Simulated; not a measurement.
# CH4ClF2NTi: a spread of methods and bases, part 2 of 2

Gaussian basis; the settings change from run to run.

### 7 wB97/def2-mTZVPP

This run has charge -1, multiplicity 2, restricted open-shell orbitals, a point charge of 2.00 e beside it, the search for lower states set to light.

Input file in.yaml:

```yaml
crystal:
  periodic: [false, false, false]
  atoms:
    - {symbol: C, position_ang: [-1.019023, -0.874461, 0.592294]}
    - {symbol: N, position_ang: [-0.100826, -0.474881, -0.451277]}
    - {symbol: Ti, position_ang: [1.119793, 0.897683, -0.374991]}
    - {symbol: F, position_ang: [2.226209, 0.658642, -1.711308]}
    - {symbol: F, position_ang: [1.843918, 0.852769, 1.224692]}
    - {symbol: Cl, position_ang: [0.020603, 2.803204, -0.596211]}
    - {symbol: H, position_ang: [-0.806573, -0.320373, 1.508796]}
    - {symbol: H, position_ang: [-0.921867, -1.940708, 0.819237]}
    - {symbol: H, position_ang: [-2.056761, -0.668231, 0.310699]}
    - {symbol: H, position_ang: [-0.222473, -0.984844, -1.318832]}
basis:
  gaussian: {orbitals: def2-mTZVPP, point_charges: [{charge: 2.00, position_ang: [5.687, 0.221, -0.104]}]}
total_charge: -1
magnetization: {spin_polarized: false, initial_magnetization: 1}
hamiltonian: {xc: {name: wB97}}
scf: {lower_state_search: light}
output: {forces: true}
```

Command:

```
dft run in.yaml --threads 2 --pin off --events-out ev --progress --plain --max-ram 32768MiB --backend cpu
```

The log of the run, cut to the lines that bear on the results:

```text
Functional definition: wB97
  name "wB97"
  cite "Chai & Head-Gordon, J. Chem. Phys. 128, 084106 (2008) doi:10.1063/1.2834918"
  cite "Becke, J. Chem. Phys. 107, 8554 (1997) doi:10.1063/1.475007"
[...]
  # The coefficients of nought are those of the uniform gas.
[...]
      + integral(e_c_pw_opposite_spin*poly(b97_u_opposite, 1, cos1, cos2, cos3, cos4))
1478 factors; their error is unknown
501 factors; integrals over basis functions are off by at most 2.3e-5 eV
[...]
mean field -43680.25394539 eV, -1605.2197249537 hartree, gradient 1.0e-5 eV, S^2 0.750000; 8 other end points of the search recorded, 0 dependent functions left out
[...]
reference -43680.25393159 eV, -1605.2197244466 hartree; 38, 37 occupied and 133, 134 virtual orbitals, 1478 factors
Total energy: -43680.25393159 eV, -1605.2197244466 hartree
Atom 0 at    -1.019023    -0.874461     0.592294 Å, force    -0.175253    -0.149123    -0.327764 eV/Å
Atom 1 at    -0.100826    -0.474881    -0.451277 Å, force    -0.506699    -1.423640    -0.203563 eV/Å
Atom 2 at     1.119793     0.897683    -0.374991 Å, force    -3.959419     1.220595    -0.050695 eV/Å
Atom 3 at     2.226209     0.658642    -1.711308 Å, force     4.267411    -0.805792    -2.919721 eV/Å
Atom 4 at     1.843918     0.852769     1.224692 Å, force     2.992447    -0.385739     3.402949 eV/Å
Atom 5 at     0.020603     2.803204    -0.596211 Å, force    -0.642261     1.540288    -0.206679 eV/Å
Atom 6 at    -0.806573    -0.320373     1.508796 Å, force     0.030415     0.091712     0.092438 eV/Å
Atom 7 at    -0.921867    -1.940708     0.819237 Å, force    -0.116557    -0.152942     0.140372 eV/Å
Atom 8 at    -2.056761    -0.668231     0.310699 Å, force    -0.166022    -0.042405     0.115801 eV/Å
Atom 9 at    -0.222473    -0.984844    -1.318832 Å, force    -0.276800    -0.123527     0.103561 eV/Å
Dipole moment:    -0.937262    -0.460438     0.030515 e Å
```

It took 62 s on 2 threads of AMD EPYC 7R13, shared host; peak memory 0.96 GiB.

Largest force 5.233 eV/Å.

### 8 SPW92/cc-pVDZ

This run has relativity set to scalar.

in.yaml: that of step 7 with these lines changed.

```diff
@@ -14,7 +14,4 @@
 basis:
-  gaussian: {orbitals: def2-mTZVPP, point_charges: [{charge: 2.00, position_ang: [5.687, 0.221, -0.104]}]}
-total_charge: -1
-magnetization: {spin_polarized: false, initial_magnetization: 1}
-hamiltonian: {xc: {name: wB97}}
-scf: {lower_state_search: light}
+  gaussian: {orbitals: cc-pVDZ}
+hamiltonian: {xc: {name: SPW92}, pseudopotentials: {relativity: scalar}}
 output: {forces: true}
```

The command is unchanged.

The log of the run, cut to the lines that bear on the results:

```text
Functional definition: SPW92
  name "SPW92"
  cite "Dirac, Proc. Camb. Phil. Soc. 26, 376 (1930) doi:10.1017/S0305004100016108"
  cite "Slater, Phys. Rev. 81, 385 (1951) doi:10.1103/PhysRev.81.385"
  cite "Perdew & Wang, Phys. Rev. B 45, 13244 (1992) doi:10.1103/PhysRevB.45.13244"
[...]
1611 factors; their error is unknown
[...]
mean field -43659.13584625 eV, -1604.4436491247 hartree, gradient 4.5e-5 eV, S^2 0.000000; 0 other end points of the search recorded, 0 dependent functions left out
[...]
reference -43659.13592067 eV, -1604.4436518595 hartree; 37, 37 occupied and 100, 100 virtual orbitals, 1611 factors
Total energy: -43659.13592067 eV, -1604.4436518595 hartree
Relativity: scalar
Atom 0 at    -1.019023    -0.874461     0.592294 Å, force     0.555043     0.232290    -0.643768 eV/Å
Atom 1 at    -0.100826    -0.474881    -0.451277 Å, force     0.202975     0.595125     0.825807 eV/Å
Atom 2 at     1.119793     0.897683    -0.374991 Å, force     0.172575    -0.110689     0.015336 eV/Å
Atom 3 at     2.226209     0.658642    -1.711308 Å, force    -0.310360     0.065764     0.312955 eV/Å
Atom 4 at     1.843918     0.852769     1.224692 Å, force    -0.230172     0.012325    -0.364742 eV/Å
Atom 5 at     0.020603     2.803204    -0.596211 Å, force     0.122414    -0.254500     0.034619 eV/Å
Atom 6 at    -0.806573    -0.320373     1.508796 Å, force     0.141838     0.352800     0.548867 eV/Å
Atom 7 at    -0.921867    -1.940708     0.819237 Å, force     0.043302    -0.626176     0.147393 eV/Å
Atom 8 at    -2.056761    -0.668231     0.310699 Å, force    -0.617540     0.118655    -0.153028 eV/Å
Atom 9 at    -0.222473    -0.984844    -1.318832 Å, force    -0.080074    -0.385594    -0.723440 eV/Å
Dipole moment:    -0.440457    -0.647533     0.005157 e Å
```

Wall time 2.2 s (2 threads of AMD EPYC 7R13, shared host).

Largest force 1.038 eV/Å, dipole 3.76 D.

### 9 BLYP/ANO-RCC-VTZP

Options: charge +1, multiplicity 2, restricted open-shell orbitals, atoms shaken by 0.15 Å, finite nuclei, D4 dispersion, the search for lower states set to full.

Input file in.yaml:

```yaml
crystal:
  periodic: [false, false, false]
  atoms:
    - {symbol: C, position_ang: [-0.822774, -0.771966, 0.666137]}
    - {symbol: N, position_ang: [-0.354403, -0.397776, -0.378330]}
    - {symbol: Ti, position_ang: [1.033326, 1.060805, -0.193471]}
    - {symbol: F, position_ang: [2.100585, 0.546675, -1.816243]}
    - {symbol: F, position_ang: [1.879827, 0.800763, 1.220774]}
    - {symbol: Cl, position_ang: [0.082026, 2.670642, -0.530111]}
    - {symbol: H, position_ang: [-0.727829, -0.143703, 1.509749]}
    - {symbol: H, position_ang: [-0.868813, -2.024133, 0.990658]}
    - {symbol: H, position_ang: [-1.906560, -0.554749, 0.107386]}
    - {symbol: H, position_ang: [-0.191039, -0.981721, -1.116105]}
basis:
  gaussian: {orbitals: ANO-RCC-VTZP, nuclear_model: gaussian}
total_charge: 1
magnetization: {spin_polarized: false, initial_magnetization: 1}
hamiltonian: {xc: {name: BLYP}, dispersion: d4}
scf: {lower_state_search: full}
output: {forces: true}
```

Same command.

The log of the run, cut to the lines that bear on the results:

```text
Functional definition: BLYP
  name "BLYP"
  cite "Becke, Phys. Rev. A 38, 3098 (1988) doi:10.1103/PhysRevA.38.3098"
  cite "Lee, Yang & Parr, Phys. Rev. B 37, 785 (1988) doi:10.1103/PhysRevB.37.785"
[...]
1950 factors; their error is unknown
[...]
mean field -43826.05776434 eV, -1610.5779164707 hartree, gradient 1.8e-5 eV, S^2 0.750000; 10 other end points of the search recorded, 0 dependent functions left out
[...]
reference -43826.05825150 eV, -1610.5779343735 hartree; 37, 36 occupied and 232, 233 virtual orbitals, 1950 factors
Total energy: -43826.53998342 eV, -1610.5956376948 hartree
Relativity: scalar
Atom 0 at    -0.822774    -0.771966     0.666137 Å, force    -7.078678    -7.034321     8.132874 eV/Å
Atom 1 at    -0.354403    -0.397776    -0.378330 Å, force     7.004718     5.313932    -7.329171 eV/Å
Atom 2 at     1.033326     1.060805    -0.193471 Å, force     5.314450    -7.091920    -5.232622 eV/Å
Atom 3 at     2.100585     0.546675    -1.816243 Å, force    -2.003370     0.946699     2.969330 eV/Å
Atom 4 at     1.879827     0.800763     1.220774 Å, force     1.351116    -0.183787     2.949335 eV/Å
Atom 5 at     0.082026     2.670642    -0.530111 Å, force    -4.086384     7.272404    -1.099745 eV/Å
Atom 6 at    -0.727829    -0.143703     1.509749 Å, force    -0.154022     0.684534     1.368374 eV/Å
Atom 7 at    -0.868813    -2.024133     0.990658 Å, force     0.058880     3.063849    -0.830626 eV/Å
Atom 8 at    -1.906560    -0.554749     0.107386 Å, force    -0.502356    -0.730794     1.963007 eV/Å
Atom 9 at    -0.191039    -0.981721    -1.116105 Å, force     0.095646    -2.240596    -2.890756 eV/Å
Dipole moment:    -1.233534    -0.718500     0.448535 e Å
```

Run time: 3.4 min. Hardware: 2 threads of AMD EPYC 7R13, shared host; peak memory 1.7 GiB.

Largest force 12.874 eV/Å.

### 10 The runs in one table

| level | charge | multiplicity | geometry | functions | energy (eV) | time |
| --- | --- | --- | --- | --- | --- | --- |
| BHLYP/STO-3G | 0 | 1 | relaxed | 51 | -43186.698 | 1.9 s |
| wB97X-V/pcseg-2 | 0 | 1 | relaxed | 266 | -43667.037 | 16 s |
| HSE06/STO-3G | 0 | 1 | shaken | 51 | -43172.299 | 0.8 s |
| PBE-QIDH/pcseg-2 | 0 | 1 | relaxed | 266 | -43650.055 | 34 s |
| RPBE/cc-pVTZ | 0 | 1 | scaled | 278 | -43664.521 | 7 s |
| wB97/def2-mTZVPP | -1 | 2 | relaxed, point charge | 171 | -43680.254 | 62 s |
| SPW92/cc-pVDZ | 0 | 1 | relaxed | 137 | -43659.136 | 2.2 s |
| BLYP/ANO-RCC-VTZP | 1 | 2 | shaken | 269 | -43826.540 | 3.4 min |

### 11 Outcome

The summary covers parts 1 to 2.

```
                                         quantity                       value
                                             runs                           8
                                         quickest         HSE06/STO-3G, 0.8 s
                                          slowest  BLYP/ANO-RCC-VTZP, 3.4 min
spread of total energies, same state and geometry                    480.3 eV
                  dipole, same state and geometry              3.76 to 3.83 D
```

In words: Run time spans a factor of 253, from HSE06/STO-3G to BLYP/ANO-RCC-VTZP. The jobs differ in tasks and options as well as level. The totals spread over 480 eV; they can't be compared across methods or bases. Some of these runs are scalar-relativistic and others not, which shifts the totals of all-electron atoms past neon by several eV an atom and more; core potentials, where a basis has them, take the core out of the total altogether. At the PBE0-D4/def2-TZVP geometry and in the same state, the sound runs without point charges leave forces up to 1.04 eV/Å (SPW92/cc-pVDZ), against 4.6 eV/Å where the atoms were moved.
